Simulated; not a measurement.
# Re: response to strain, part 2 of 2

Re is deformed so: equal xx and yy strain of -2 %. What stress and forces result, by LAPW, PAW and all-electron datasets made for the crystal?

DFT LDA; a database cell (COD). «Crystal datasets» are all-electron PAW datasets made for this crystal.

### 5 All-electron PAW on datasets made for the crystal

Input file input.yaml:

```yaml
crystal:
  lattice:
    - [2.550843051, 0.0, 0.0]
    - [-1.2754215255, 2.2090948832, 0.0]
    - [0.0, 0.0, 4.162]
  atoms:
    - { symbol: Re, position: [0.3333333333, 0.6666666667, 0.25] }
    - { symbol: Re, position: [0.6666666667, 0.3333333333, 0.75] }
kpoints:
  mp_grid: { grid: [14, 14, 8] }
scf:
  occupations: { method: fermi_dirac, width: 0.05 }
hamiltonian:
  xc: lda
  pseudopotentials: { kind: all_electron, datasets: crystal }
output:
  forces: true
  stress: true
  eigenvalues: true
  efg: { contact_densities: true }
```

The run is started by

```bash
$ dft run input.yaml --threads 1 --pin off --max-ram 3072MiB --backend cpu --events-out ev --progress --plain --runs-dir out
```

Output:

```text
hamiltonian.pseudopotentials.datasets: crystal makes datasets for this crystal and solves the spheres of its atoms anew in each pass: cutoff 320.0 eV, the density's 1280.0 eV; for an error of 0.50 meV an atom under PBE, 1.0 meV for the cell; an energy difference from a run of another recipe may be off by several times the error for the cell, under r2SCAN by more, where some 0.1 meV an atom stays at smaller errors; Re in spheres of 1.270 Å, 15 of its electrons in bands, 14 on its site; only band paths and densities of states list, in semicore columns, the levels of the semicore shells that are solved separately: 4f of Re
band count auto-derived: 21 (N_el = 30.0; filled up to band 15; 19 by the electrons, moments and atoms)
Re: output.efg is read without spin–orbit coupling, which moves field gradients at and beside such atoms by some per cent and up to a factor of two; PAW files take it under magnetization.noncollinear and magnetization.spin_orbit
Engine: dft
Pseudopotentials: kind: all_electron
Pseudopotential: Re, paw, valence charge 29, recommended cutoff 320 eV (normal), Koelling and Harmon's equation, gaussian nucleus
Functional definition: SPW92
  exchange = slater_x
  correlation = pw_c
Crystal: 2 atoms, lattice volume = 23.453 Å³
Basis set: ecut = 320 eV, 313 PW (Γ)
Bands: 21, of which v1, the nominal top of the filled ones, is band 15 counted from 1 (14 counted from 0)
Symmetry: 24 space group operations
Space group: P63/mmc (ITA 194), of the structure as read, at distance tolerance 2.9e-5 Å
k-points: 120 of 1568
Non-local potential: Re, projectors of the file, l = 0: 2, l = 1: 2, l = 2: 2
PAW form: soft (Blöchl's): semilocal exchange-correlation on the pseudo side does not see the compensation charge
PAW one-centre angular grid: Re, 590 points (default); XC on its mesh's 1793 points in the sphere
Initial density: superposition of atomic densities (neutral atoms: chi_scale 0, normalization atom)
Initial wavefunctions: pseudopotential atomic-orbital guess
Functional: x = slater, c = lda
iter 1 solved again at ethr=7.51e-3 eV; its pass at ethr=1.00e-1 eV (dr2=2.25e0 eV) is discarded
SCF iter   1: F=—  HF=-907784.791054 eV  |F-HF|=—  |Δ(HF+E_count)|=         —  Δρ=1.08e-1  dr2=2.35e0  ethr=7.51e-3  ⟨swp⟩=2.8  Hψ=12890  notcnv=0
preconditioner: auto → none  [metal: Δε(μ)=0.035 eV  Ē_g=10.759 eV  σ=0.050 eV  W_gap=0.18  n_scr=2 (ndim 8)  ℏωp=28.7 eV  f_vac=0.000  D(μ)=1.11/eV (n_scr^D=8)  sad-step TF]
SCF iter   2: F=—  HF=-907784.079452 eV  |F-HF|=—  |Δ(HF+E_count)|=   7.12e-1  Δρ=6.49e-2  dr2=8.39e-1  ethr=7.51e-3  ⟨swp⟩=2.0  Hψ=5040  notcnv=0
iter 3 solved again at ethr=1.35e-4 eV; its pass at ethr=2.80e-3 eV (dr2=4.06e-2 eV) is discarded
SCF iter   3: F=—  HF=-907783.718276 eV  |F-HF|=—  |Δ(HF+E_count)|=   3.61e-1  Δρ=1.52e-2  dr2=4.13e-2  ethr=1.35e-4  ⟨swp⟩=2.1  Hψ=12417  notcnv=0  defer=5
SCF iter   4: F=—  HF=-907783.727530 eV  |F-HF|=—  |Δ(HF+E_count)|=   9.25e-3  Δρ=2.12e-3  dr2=7.24e-4  ethr=1.35e-4  ⟨swp⟩=2.0  Hψ=5042  notcnv=0  defer=1
SCF iter   5: F=—  HF=-907783.729189 eV  |F-HF|=—  |Δ(HF+E_count)|=   1.66e-3  Δρ=7.82e-4  dr2=9.10e-5  ethr=2.41e-6  ⟨swp⟩=2.9  Hψ=4562  notcnv=0  defer=1
SCF iter   6: F=—  HF=-907783.729057 eV  |F-HF|=—  |Δ(HF+E_count)|=   1.31e-4  Δρ=2.43e-4  dr2=1.11e-5  ethr=3.03e-7  ⟨swp⟩=3.0  Hψ=7421  notcnv=0
SCF iter   7: F=—  HF=-907783.729044 eV  |F-HF|=—  |Δ(HF+E_count)|=   1.37e-5  Δρ=6.62e-5  dr2=8.36e-7  ethr=3.70e-8  ⟨swp⟩=3.0  Hψ=5493  notcnv=0
SCF iter   8: F=-907783.729043 eV  HF=-907783.729043 eV  |F-HF|=2.36e-8  |Δ(HF+E_count)|=   7.58e-7  Δρ=6.77e-6  dr2=8.80e-9  ethr=2.79e-9  ⟨swp⟩=3.0  Hψ=5757  notcnv=0
SCF 1 converged in 8 iterations: F = -907783.729057 eV  dr2 = 8.80e-9
  Residual-converged pass: ⟨swp⟩=2.7  Hψ=4483  notcnv=0  max |occ|·‖R‖ = 5.2e-6 eV (tolerance 5.3e-6 eV)  dr2=8.66e-9  dr2_onsite=2.01e-8  max |Δocc| = 8.9e-11
SCF converged after 8 iterations
Free energy (F): -907783.729057 eV
Harris-Foulkes:  -907783.729057 eV  (|F-HF|=2.36e-8)
Internal energy: -907783.719411 eV  (E = F + TS)
E sigma→0 (E₀):  -907783.724234 eV
Entropy (-TS):   -0.009646 eV (-4.823 meV/atom)
Past the cutoff: the bands carry plane waves up to 1.75 times it, of which those up to 1.5 times it add -0.000240 eV an atom, each by itself; the spheres take 0.000284 eV an atom off the energy for waves past 1.75 times it
By the cutoff:   a pressure is off by up to 0.009 GPa (1.2 times the spheres' own share and the shells' term, over an atom's volume, and 0.004 GPa: a bound that held against runs at twice the plane waves)
Past the cutoffs: a stress includes 0.0055 GPa for waves and charges beyond them, in addition to the slope of what the spheres take
In the spheres:  the bands' charges fall short by 7.7e-7 e at most (sound up to 1e-3), those of shells solved beside the bands by 2.4e-6 e (sound up to 5e-4)
Fermi energy:    39.216805 eV
--- Per-component energies (eV) ---
  The terms above E_closure are by the made datasets' own strengths, without shells solved beside the bands.
--- Forces (eV/Å), atoms counted from 1 ---
  atom   1  Re     0.00000000    -0.00000000     0.00000000
  atom   2  Re    -0.00000000     0.00000000     0.00000000
  max |Σ_I F_I| component: 1.85e-17 eV/Å
--- Stress (GPa, compression-positive) ---
      127.858349       0.000000       0.000000
        0.000000     127.858349       0.000000
        0.000000       0.000000     117.292318
  P = ⅓ Tr σ = 124.3363 GPa (1243.363 kbar)
  It holds what live shells' own plane waves past their cutoff add
--- PAW observables at the nuclei: V_zz in 10²¹ V/m², potentials from the cell's mean, atoms counted from 1 ---
  atom   1  Re V_zz =    -5.388110   η = 0.0000   by run symmetry: allowed
            electrostatic potential = -15147.403552 V   contact ρ = 9502296.139402 e/Å³
  atom   2  Re V_zz =    -5.388110   η = 0.0000   by run symmetry: allowed
            electrostatic potential = -15147.403552 V   contact ρ = 9502296.139402 e/Å³
--- Band table (eV; the first three rows and the last of 120) ---
  k-point 0: bands = ["-40.6094", "-40.2907", "-3.8878", "-1.6678", "-1.6678", "-1.3357", "-1.3303", "-1.3303", "27.9541", "30.7961", "36.7276", "36.8798", "36.8798", "38.0250", "38.0250", "39.4290", "39.4290", "40.6569", "43.6349"]
  k-point 1: bands = ["-40.5975", "-40.3031", "-3.8005", "-1.6552", "-1.6552", "-1.4450", "-1.3434", "-1.3434", "28.2019", "30.8536", "36.5906", "36.7760", "36.7760", "37.8701", "37.8701", "39.7669", "39.7669", "40.0133", "43.6869"]
  k-point 2: bands = ["-40.5636", "-40.3383", "-3.5482", "-1.7498", "-1.6192", "-1.6192", "-1.3806", "-1.3806", "28.8889", "30.9800", "36.2595", "36.6214", "36.6214", "37.4972", "37.4972", "38.5565", "40.5928", "40.5928", "43.6892"]
  k-point 119: bands = ["-40.2151", "-40.2151", "-3.4075", "-3.4075", "-2.8182", "-2.8182", "-1.7925", "-1.7925", "32.9776", "32.9776", "34.4693", "34.4693", "36.6835", "36.6835", "39.1642", "39.1642", "43.7908", "43.7908", "51.3006"]
```

Wall time 39 s (1 thread of Arm Neoverse V1, shared host); peak memory 0.87 GiB.

Read from it: pressure 124.34 GPa; no gap; Vzz Re1 -5.39 (η = 0.00) (10²¹ V/m²).

### 6 Stress and forces compared

Stress (GPa, compression positive):

```tsv
method	xx	yy	zz	yz	xz	xy
LAPW	127.86	127.86	117.29	0.00	0.00	0.00
PAW	128.42	128.42	117.87	0.00	0.00	0.00
crystal datasets	127.86	127.86	117.29	0.00	0.00	0.00
```

| method | pressure (GPa) | Vzz Re1 (10²¹ V/m²) | SCF cycles, all passes |
| --- | --- | --- | --- |
| LAPW | 124.33 | – | 8 |
| PAW | 124.90 | -5.51 | 6 |
| crystal datasets | 124.34 | -5.39 | 8 |

### 7 Summary of results

The summary covers parts 1 to 2.

```
                                 quantity                                                 value
                                 pressure  LAPW 124.33, PAW 124.90, crystal datasets 124.34 GPa
largest shear or deviatoric stress (LAPW)                                              7.04 GPa
```

What this shows: The largest part of the stress beyond the pressure is 7.04 GPa in size, in the zz component; the atoms are carried along and not relaxed. No run of the undeformed cell stands beside it, so the pressure holds what the given cell had before the change. PAW: stress within 0.58 GPa of LAPW. Crystal datasets: stress within 0.01 GPa of LAPW. Spin-orbit coupling is left out, though the cell holds Re; in elements this heavy it can shift bands and gaps by tenths of an eV.
